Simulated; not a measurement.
**Al(CO)F3 (CAlF₃O): trial inputs and their diagnosis**

Aim: try 2 inputs for Al(CO)F3 (CAlF₃O) as typed, read how each ends, and find what has to change.

Computed with an electronic-structure code, Gaussian basis. Level: the settings change from run to run.

## 1. The relaxed structure

The geometry comes from an earlier relaxation with r2SCAN-D4/def2-SVP; it is a stationary point.

6 atoms, charge 0, spin multiplicity 1.

Atoms are counted from 1 here; the program's logs count them from 0.

Bond lengths: Al1–C2 2.167 Å, Al1–F4 1.659 Å, Al1–F5 1.659 Å, Al1–F6 1.659 Å, C2–O3 1.124 Å. Angles: C2–Al1–F4 96.7°, C2–Al1–F5 96.6°, C2–Al1–F6 96.4°, F4–Al1–F5 118.7°, F4–Al1–F6 118.7°, F5–Al1–F6 118.7°, Al1–C2–O3 179.8°.

## 2. Attempt 1

File in.yaml:

```yaml
crystal:
  periodic: [false, false, false]
  atoms:
    - {symbol: Al, position_ang: [-0.003886, 0.032558, -1.792122]}
    - {symbol: C, position_ang: [0.010463, -0.050110, 2.975342]}
    - {symbol: O, position_ang: [0.011852, -0.098478, 5.448083]}
    - {symbol: F, position_ang: [3.618854, 0.053509, -2.227792]}
    - {symbol: F, position_ang: [-1.831740, 3.170214, -2.152541]}
    - {symbol: F, position_ang: [-1.805522, -3.107693, -2.250947]}
basis:
  gaussian: {orbitals: ANO-RCC-VTZP, final_grid: {core_spheres: 20, valence_spheres: 16, degree: 47}}
hamiltonian: {xc: {name: rPW86-PBE}, dispersion: d4}
scf: {omitted_lower_state_checks: [starts]}
```

Run with:

```console
$ dft run in.yaml --threads 4 --pin off --events-out ev --progress --plain --max-ram 3916MiB
```

The log of the run:

```text
Functional definition: rPW86-PBE
  name "rPW86-PBE"
  cite "Murray, Lee & Langreth, J. Chem. Theory Comput. 5, 2754 (2009) doi:10.1021/ct900365q"
  cite "Perdew, Burke & Ernzerhof, Phys. Rev. Lett. 77, 3865 (1996) doi:10.1103/PhysRevLett.77.3865"
  parent pbe
  exchange = rpw86_x
  correlation = pbe_c
these checks for a lower state are left out or cut short: starts
1421 factors; their error is unknown
mean field evaluation 1: about -17792.7924 eV, gradient 1.4e2 eV
mean field evaluation 2: about -15907.3542 eV, gradient 4.6e2 eV
mean field evaluation 4: about -17501.3061 eV, gradient 3.2e2 eV
mean field evaluation 8: about -17864.2467 eV, gradient 4.2e0 eV
mean field evaluation 16: about -17864.4269 eV, gradient 3.9e-1 eV
mean field evaluation 32: about -17864.4737 eV, gradient 7.5e-2 eV
mean field evaluation 64: about -17864.4845 eV, gradient 2.7e-3 eV
mean field evaluation 96: about -17864.4845 eV, gradient 3.9e-6 eV
mean field -17864.48453292 eV, -656.5076976022 hartree, gradient 1.9e-6 eV, S^2 0.000000; 0 other end points of the search recorded, 0 dependent functions left out
reference -17864.48476117 eV, -656.5077059904 hartree; 27, 27 occupied and 157, 157 virtual orbitals, 1421 factors
Total energy: -17864.54463401 eV, -656.5099062768 hartree
Relativity: scalar
Checks for a lower state left out: starts
```

Wall time 37 s (4 threads of Intel Xeon at 2.60GHz, shared host).

**Diagnosis.** The run converged, but a converged run isn't a right one. The geometry is stretched to more than twice its size. The shortest distance is 2.47 Å (C2–O3), against 1.12 Å in the relaxed molecule. Its energy is no property of the relaxed molecule. Fix: use the relaxed coordinates.

## 3. Attempt 2

File in.yaml:

```yaml
crystal:
  periodic: [false, false, false]
  atoms:
    - {symbol: Al, position_ang: [-0.001766, 0.014799, -0.814601]}
    - {symbol: C, position_ang: [0.004756, -0.022777, 1.352428]}
    - {symbol: O, position_ang: [0.005387, -0.044763, 2.476401]}
    - {symbol: F, position_ang: [1.644933, 0.024322, -1.012633]}
    - {symbol: F, position_ang: [-0.832609, 1.441006, -0.978428]}
    - {symbol: F, position_ang: [-0.820692, -1.412588, -1.023158]}
basis:
  gaussian: {orbitals: STO-3G}
magnetization: {spin_polarized: true, initial_magnetization: 8}
hamiltonian: {xc: {name: wB97}}
scf: {omitted_lower_state_checks: [starts]}
output: {forces: true}
```

Same command.

The log of the run (excerpt; [...] marks lines left out):

```text
Functional definition: wB97
  name "wB97"
  cite "Chai & Head-Gordon, J. Chem. Phys. 128, 084106 (2008) doi:10.1063/1.2834918"
  cite "Becke, J. Chem. Phys. 107, 8554 (1997) doi:10.1063/1.475007"
[...]
  # The coefficients of nought are those of the uniform gas.
[...]
      + integral(e_c_pw_opposite_spin*poly(b97_u_opposite, 1, cos1, cos2, cos3, cos4))
[...]
450 factors; integrals over basis functions are off by at most 8.1e-5 eV
164 factors; integrals over basis functions are off by at most 1.3e-6 eV
[...]
mean field -17559.50648082 eV, -645.2999609093 hartree, gradient 7.8e-10 eV, S^2 20.001561; 0 other end points of the search recorded, 0 dependent functions left out
[...]
reference -17559.50647901 eV, -645.2999608426 hartree; 31, 23 occupied and 3, 11 virtual orbitals, 450 factors
Total energy: -17559.50647901 eV, -645.2999608426 hartree
Atom 0 at    -0.001766     0.014799    -0.814601 Å, force    -0.003638     0.132772    -6.579702 eV/Å
Atom 1 at     0.004756    -0.022777     1.352428 Å, force    -0.022510     0.668926   -34.367006 eV/Å
Atom 2 at     0.005387    -0.044763     2.476401 Å, force     0.026831    -0.801720    41.154288 eV/Å
Atom 3 at     1.644933     0.024322    -1.012633 Å, force     7.699400     0.030547    -0.118605 eV/Å
Atom 4 at    -0.832609     1.441006    -0.978428 Å, force    -3.878926     6.649248     0.050058 eV/Å
Atom 5 at    -0.820692    -1.412588    -1.023158 Å, force    -3.821157    -6.679774    -0.139033 eV/Å
Dipole moment:    -0.003154     0.005655    -0.443009 e Å
Checks for a lower state left out: starts
```

Run time: 27 s. Hardware: 4 threads of Intel Xeon at 2.60GHz, shared host.

Diagnosis: The run converged, but a converged run isn't a right one. The spin is set far too high for this molecule. It asks for 8 unpaired electrons; the ground state has 0. Its energy belongs to an excited spin state, not the ground state. To mend it, set initial_magnetization back to that of the ground state.

## 4. Summary

| attempt | level | ended | cause | time |
| --- | --- | --- | --- | --- |
| 1 | rPW86-PBE/ANO-RCC-VTZP | converged | the geometry is stretched to more than twice its size | 37 s |
| 2 | wB97/STO-3G | converged | the spin is set far too high for this molecule | 27 s |

2 converged. The dangerous case is the input that converges on a wrong geometry, charge, spin, basis or grid: often only a look at the input shows it.
